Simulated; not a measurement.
# KSrCO3F: a relaxation, part 2 of 2

The task: find the equilibrium cell of KSrCO3F.

DFT PBE, scalar-relativistic, plane waves, PAW.

**4. Outcome**

This closing draws on all 2 parts. Changes of volume or cell count from the first structure of part 1.

| quantity | value |
| --- | --- |
| relaxed cell | a = 5.322 Å, b = 5.322 Å, c = 4.756 Å, α = 90.00°, β = 90.00°, γ = 120.00° |
| space group (0.01 Å) | P-6m2 (No. 187) |
| volume | 16.67 Å³/atom |
| formation energy (elements from runs with the same settings, not shown) | -2.43 eV/atom |
| gap on the mesh | 4.10 eV |

The volume hardly moved (+0.1 %).

The gaps are Kohn-Sham values of a semilocal functional, not quasiparticle or optical gaps. Such gaps usually fall short of the measured ones.

Wall times with 7 atoms in the input: PBE single point, 1.7 s; PBE cell relaxation, 11 s. They ran on 4 threads of Arm Neoverse V2. This isn't a like-for-like benchmark. The hosts were shared, and the program was a development build.
